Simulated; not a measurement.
# ZnS: a frozen normal mode, part 2 of 2

Aim: for ZnS, freeze in mode 10 at growing amplitude.

DFT r2SCAN, scalar-relativistic, plane waves, PAW.

**11. At x = 0.037 Å**

The input, input.yaml:

```yaml
crystal:
  lattice:
    - [0.0, -2.70465, -2.70465]
    - [0.0, 2.70465, -2.70465]
    - [5.4093, 0.0, 0.0]
  atoms:
    - { symbol: Zn, position: [0.502925781, 0.5, 0.5] }
    - { symbol: Zn, position: [-0.002925781, 0.0, 0.0] }
    - { symbol: S, position: [-0.0098040428, 0.5, 0.25] }
    - { symbol: S, position: [0.5098040428, 0.0, 0.75] }
basis:
  ecutwfc: 500
kpoints:
  mp_grid: { grid: [6, 6, 4] }
hamiltonian:
  xc: r2scan
scf:
  occupations: { method: gaussian, width: 0.05 }
output:
  forces: true
  stress: true
  eigenvalues: true
  write_density: true
  write_potential: true
  elf: true
  volumetric_format: npy
```

Command:

```console
> dft run input.yaml --threads 2 --pin off --max-ram 5120MiB --backend cpu --events-out ev --progress --plain --runs-dir out
```

Output:

```text
Warning: RAYON_NUM_THREADS=2 ignored (pool sized by the plan → 2); use --threads N
Engine: dft, x86_64-unknown-linux-gnu
Pseudopotentials: kind: paw
Pseudopotential: Zn, paw, valence charge 12, recommended cutoff 500 eV (meta_gga), Zn.paw
Pseudopotential: S, paw, valence charge 6, recommended cutoff 500 eV (meta_gga), S.paw
Functional definition: r2SCAN
  parameter k0 = 0.174
  parameter k1 = 0.065
  parameter a1 = 4.9479
  exchange = r2scan_x(k0 = k0, k1 = k1, a1 = a1)
  correlation = r2scan_c
Crystal: 4 atoms, lattice volume = 79.139 Å³
Basis set: ecut = 500 eV, 1963 PW (Γ), exchange–correlation on 120×120×160 points (64 copies of the dense FFT grid, shifted against one another)
Bands: 22, of which v1, the nominal top of the filled ones, is band 18 counted from 1 (17 counted from 0)
Symmetry: 4 space group operations
Space group: Pmn21 (ITA 31), of the structure as read, at distance tolerance 4.3e-5 Å
k-points: 48 of 144 (time reversal used)
Non-local potential: Zn, projectors of the file, l = 0: 2, l = 1: 2, l = 2: 3, l = 3: 1
Non-local potential: S, projectors of the file, l = 0: 2, l = 1: 2, l = 2: 2
PAW form: soft (Blöchl's): semilocal exchange-correlation on the pseudo side does not see the compensation charge
PAW frozen core: Zn, regenerated for the run's functional (the file was generated under x = pbe(κ = 0.804, μ = 0.2195149727645171), c = pbe(β = 0.06672455060314922))
PAW frozen core: S, regenerated for the run's functional (the file was generated under x = pbe(κ = 0.804, μ = 0.2195149727645171), c = pbe(β = 0.06672455060314922))
PAW one-centre angular grid: Zn, 590 points (default); XC on 261 of its mesh's 2673 points in the sphere
PAW one-centre angular grid: S, 302 points (default); XC on 160 Gauss nodes
Initial density: superposition of atomic densities (neutral atoms: chi_scale 0, normalization atom), corrected by the library's trained network
Initial wavefunctions: pseudopotential atomic-orbital guess
Functional: x = r2scan, c = r2scan; τ floored in thin density (d = 2e-4 eV/Å³)
SCF iter   1: F=—  HF=-8466.883940 eV  |F-HF|=—  |Δ(HF+E_count)|=         —  Δρ=1.55e-2  dr2=9.42e-2  dr2_τ=1.28e-2  ethr=1.77e-3  ⟨swp⟩=5.8  Hψ=4933  notcnv=0
preconditioner: auto → Resta (q_TF=auto, 2.393 Å⁻¹)  ε∞=5.8  [insulator: Δε(μ)=2.629 eV  Ē_g=11.399 eV  σ=0.050 eV  W_gap=1.00  n_scr=20 (ndim 8)  ℏωp=25.0 eV  f_vac=0.027  D(μ)=0.00/eV (n_scr^D=0)  ε∞_Penn≈5.8]
SCF iter   2: F=—  HF=-8466.882416 eV  |F-HF|=—  |Δ(HF+E_count)|=   1.52e-3  Δρ=2.34e-3  dr2=2.63e-3  dr2_τ=5.39e-4  ethr=2.62e-4  ⟨swp⟩=2.5  Hψ=2447  notcnv=0
SCF iter   3: F=—  HF=-8466.879041 eV  |F-HF|=—  |Δ(HF+E_count)|=   3.38e-3  Δρ=3.23e-3  dr2=3.81e-3  dr2_τ=2.91e-5  ethr=7.31e-6  ⟨swp⟩=2.0  Hψ=2027  notcnv=0
SCF iter   4: F=—  HF=-8466.878732 eV  |F-HF|=—  |Δ(HF+E_count)|=   3.09e-4  Δρ=6.65e-4  dr2=1.91e-4  dr2_τ=7.16e-6  ethr=7.31e-6  ⟨swp⟩=2.0  Hψ=1713  notcnv=0
SCF iter   5: F=—  HF=-8466.878760 eV  |F-HF|=—  |Δ(HF+E_count)|=   2.85e-5  Δρ=1.53e-4  dr2=1.63e-5  dr2_τ=4.61e-7  ethr=5.29e-7  ⟨swp⟩=2.0  Hψ=1920  notcnv=0
SCF iter   6: F=—  HF=-8466.878762 eV  |F-HF|=—  |Δ(HF+E_count)|=   1.80e-6  Δρ=4.27e-5  dr2=1.09e-6  dr2_τ=5.47e-9  ethr=4.53e-8  ⟨swp⟩=2.0  Hψ=1920  notcnv=0
SCF iter   7: F=-8466.878762 eV  HF=-8466.878762 eV  |F-HF|=1.62e-8  |Δ(HF+E_count)|=   3.41e-7  Δρ=7.17e-6  dr2=4.61e-8  dr2_τ=6.82e-10  ethr=2.78e-10  ⟨swp⟩=6.3  Hψ=7509  notcnv=0
SCF 1 converged in 7 iterations: F = -8466.878762 eV  dr2 = 4.61e-8
SCF converged after 7 iterations
Free energy (F): -8466.878762 eV
Harris-Foulkes:  -8466.878762 eV  (|F-HF|=1.62e-8)
Internal energy: -8466.878762 eV  (E = F + TS)
E sigma→0 (E₀):  -8466.878762 eV
Fermi energy:    6.797062 eV
--- Per-component energies (eV) ---
  E_band       = -6.195176
  E_kinetic    = 474.571257
  E_local      = -4097.798520  (includes V_loc(G=0)·N_el)
  E_nonlocal   = 1293.368705
  E_hartree    = 1718.731283
  E_xc         = -431.270136
  E_vxc        = -296.032160  (∫ρ·V_xc dr)
  E_paw        = -4920.046039  (= ΣΔE_a)
  E_vpaw       = -832.422782  (= ΣTr[D̂ρ^β])
  E_aug_tail   = -0.000119  (compensation charges beyond the density's cutoff)
  E_vtau       = 14.653585  (kinetic-family band-sum trace: ∫τ·v_τ [+ j·A + Jᵃ·Aᵃ] dr)
  E_ewald      = -2503.850423
  E_core_change = -0.584771  (= ΣΔE_core)
  E_smearing   = -0.000000  (= −TS)
  E_closure    = 0.000000  (closes the sum)
  Σ components = -8466.878762   (vs F -8466.878762, Δ=0.00e0)
--- Forces (eV/Å), atoms counted from 1 ---
  atom   1  Zn     0.02606255     0.17543234     0.17543234
  atom   2  Zn     0.02606255    -0.17543234    -0.17543234
  atom   3  S     -0.02606430    -0.28793317    -0.28793317
  atom   4  S     -0.02606430     0.28793317     0.28793317
  max |Σ_I F_I| component: 3.50e-6 eV/Å
--- Stress (GPa, compression-positive) ---
       -0.708936      -0.000000       0.000000
       -0.000000      -0.773150       0.072458
        0.000000       0.072458      -0.773150
  P = ⅓ Tr σ = -0.7517 GPa (-7.517 kbar)
--- Band table (eV; the first three rows and the last of 48) ---
  k-point 0: bands = ["-8.1879", "-6.9271", "-1.0381", "-1.0231", "-1.0184", "-1.0028", "-0.6596", "-0.6591", "-0.4849", "-0.4840", "-0.4078", "-0.2652", "0.8637", "3.1970", "3.2039", "5.4656", "5.4727", "5.4738", "8.1201", "9.2053", "9.9489", "12.3366"]
  k-point 1: bands = ["-8.0291", "-7.1432", "-1.0467", "-1.0402", "-0.9777", "-0.9720", "-0.7275", "-0.7262", "-0.5002", "-0.4734", "-0.4455", "-0.4191", "1.5606", "3.4822", "3.4855", "4.4534", "5.0565", "5.0579", "9.2598", "9.5287", "10.2142", "11.6049"]
  k-point 2: bands = ["-7.6141", "-7.6141", "-1.0621", "-1.0621", "-0.8656", "-0.8656", "-0.8630", "-0.8630", "-0.5224", "-0.5224", "-0.4461", "-0.4461", "2.9117", "2.9117", "4.2117", "4.2117", "4.2192", "4.2192", "10.3744", "10.3744", "10.5046", "10.5046"]
  k-point 47: bands = ["-6.9225", "-6.9225", "-0.8772", "-0.8772", "-0.7174", "-0.7174", "-0.5446", "-0.5446", "-0.5255", "-0.5255", "-0.0854", "-0.0854", "0.8452", "0.8452", "2.6359", "2.6359", "2.7434", "2.7434", "11.4457", "11.4457", "12.0951", "12.0951"]
```

It took 5.2 s on 2 threads of Oxide Virtual Turin-like (Zen 5), shared host; peak memory 0.55 GiB.

Density in a lattice plane of the grid's cell (edges 3.82 and 5.41 Å, at 0.000 of the third edge), which holds Zn and S.

Ten even steps from '0' (-0.03 e/Å³) to '9' (46.16 e/Å³):
```
4200000000000002
0000000000000000
0000000000000000
0000000000000000
0000000000000000
0000000000000000
0000000000000000
0000000000000000
0000000000000000
0000000000000000
0000000000000000
0000000000000000
0000000000000000
0000000000000000
0000000000000000
0000000000000000
0000000000000000
0000000000000000
4200000000000002
9510000000000015
```
Columns run along the first of these edges and rows up along the second, over one cell in 16 and 20 even steps from the bottom left corner. Atoms in the plane (fractional): Zn at (1.00, 0.00), S at (0.51, 0.75).

ELF in the same plane.

Values, 12 rows by 8 columns:
```
0.02 0.10 0.31 0.82 0.83 0.82 0.34 0.09
0.15 0.20 0.77 0.86 0.48 0.82 0.80 0.23
0.12 0.37 0.83 0.61 0.03 0.47 0.85 0.46
0.05 0.28 0.73 0.75 0.48 0.71 0.76 0.37
0.02 0.11 0.51 0.76 0.83 0.78 0.58 0.15
0.01 0.02 0.14 0.45 0.59 0.48 0.17 0.02
0.01 0.01 0.02 0.07 0.13 0.08 0.02 0.01
0.05 0.04 0.02 0.02 0.02 0.02 0.02 0.04
0.12 0.10 0.06 0.02 0.01 0.02 0.06 0.10
0.15 0.16 0.12 0.05 0.02 0.05 0.12 0.16
0.02 0.11 0.16 0.13 0.13 0.13 0.16 0.11
0.00 0.03 0.16 0.43 0.59 0.43 0.17 0.03
```
Columns run along the first of these edges and rows up along the second, over one cell in 8 and 12 even steps from the bottom left corner. Atoms in the plane (fractional): Zn at (1.00, 0.00), S at (0.51, 0.75).

Both are smooth fields of the valence electrons: close to the nuclei they are not physical.

Outside the cores ELF peaks at 0.90 on the S–Zn line, 0.8 Å from S.

**12. The scan collected**

All points in order; energies are free energies above the reference cell:

| x (Å) | ΔE (meV/cell) | force along the mode (eV/Å) | pressure (GPa) | gap on the mesh (eV) |
| --- | --- | --- | --- | --- |
| -0.300 | 1238.1 | 8.818 | 6.1 | 2.33 |
| -0.150 | 293.5 | 3.985 | 0.8 | 2.57 |
| 0.000 | 0.0 | 0.000 | -0.9 | 2.65 |
| 0.037 | 18.0 | -0.962 | -0.8 | 2.65 |
| 0.075 | 72.4 | -1.939 | -0.4 | 2.63 |
| 0.113 | 163.8 | -2.942 | 0.1 | 2.61 |
| 0.188 | 463.3 | -5.082 | 1.8 | 2.53 |
| 0.225 | 675.5 | -6.245 | 3.0 | 2.47 |
| 0.263 | 932.7 | -7.486 | 4.4 | 2.41 |

Not run, since symmetry makes them alike: 0.300 repeats -0.300, -0.225 repeats 0.225, 0.150 repeats -0.150, -0.075 repeats 0.075. Energy, pressure and gap are the same there.

**13. What came out**

This closing draws on all 2 parts.

```
                                          quantity     value
                   harmonic wavenumber of the mode  303 cm⁻¹
the same from the force at an amplitude of 0.037 Å  303 cm⁻¹
```

**Reading.** The force at the smallest amplitude gives 303 cm⁻¹ against 303 cm⁻¹ from the phonon run, so the curve is close to a parabola there. The undisturbed cell stays the lowest of the sampled points. The gap on the mesh stays between 2.33 and 2.65 eV.
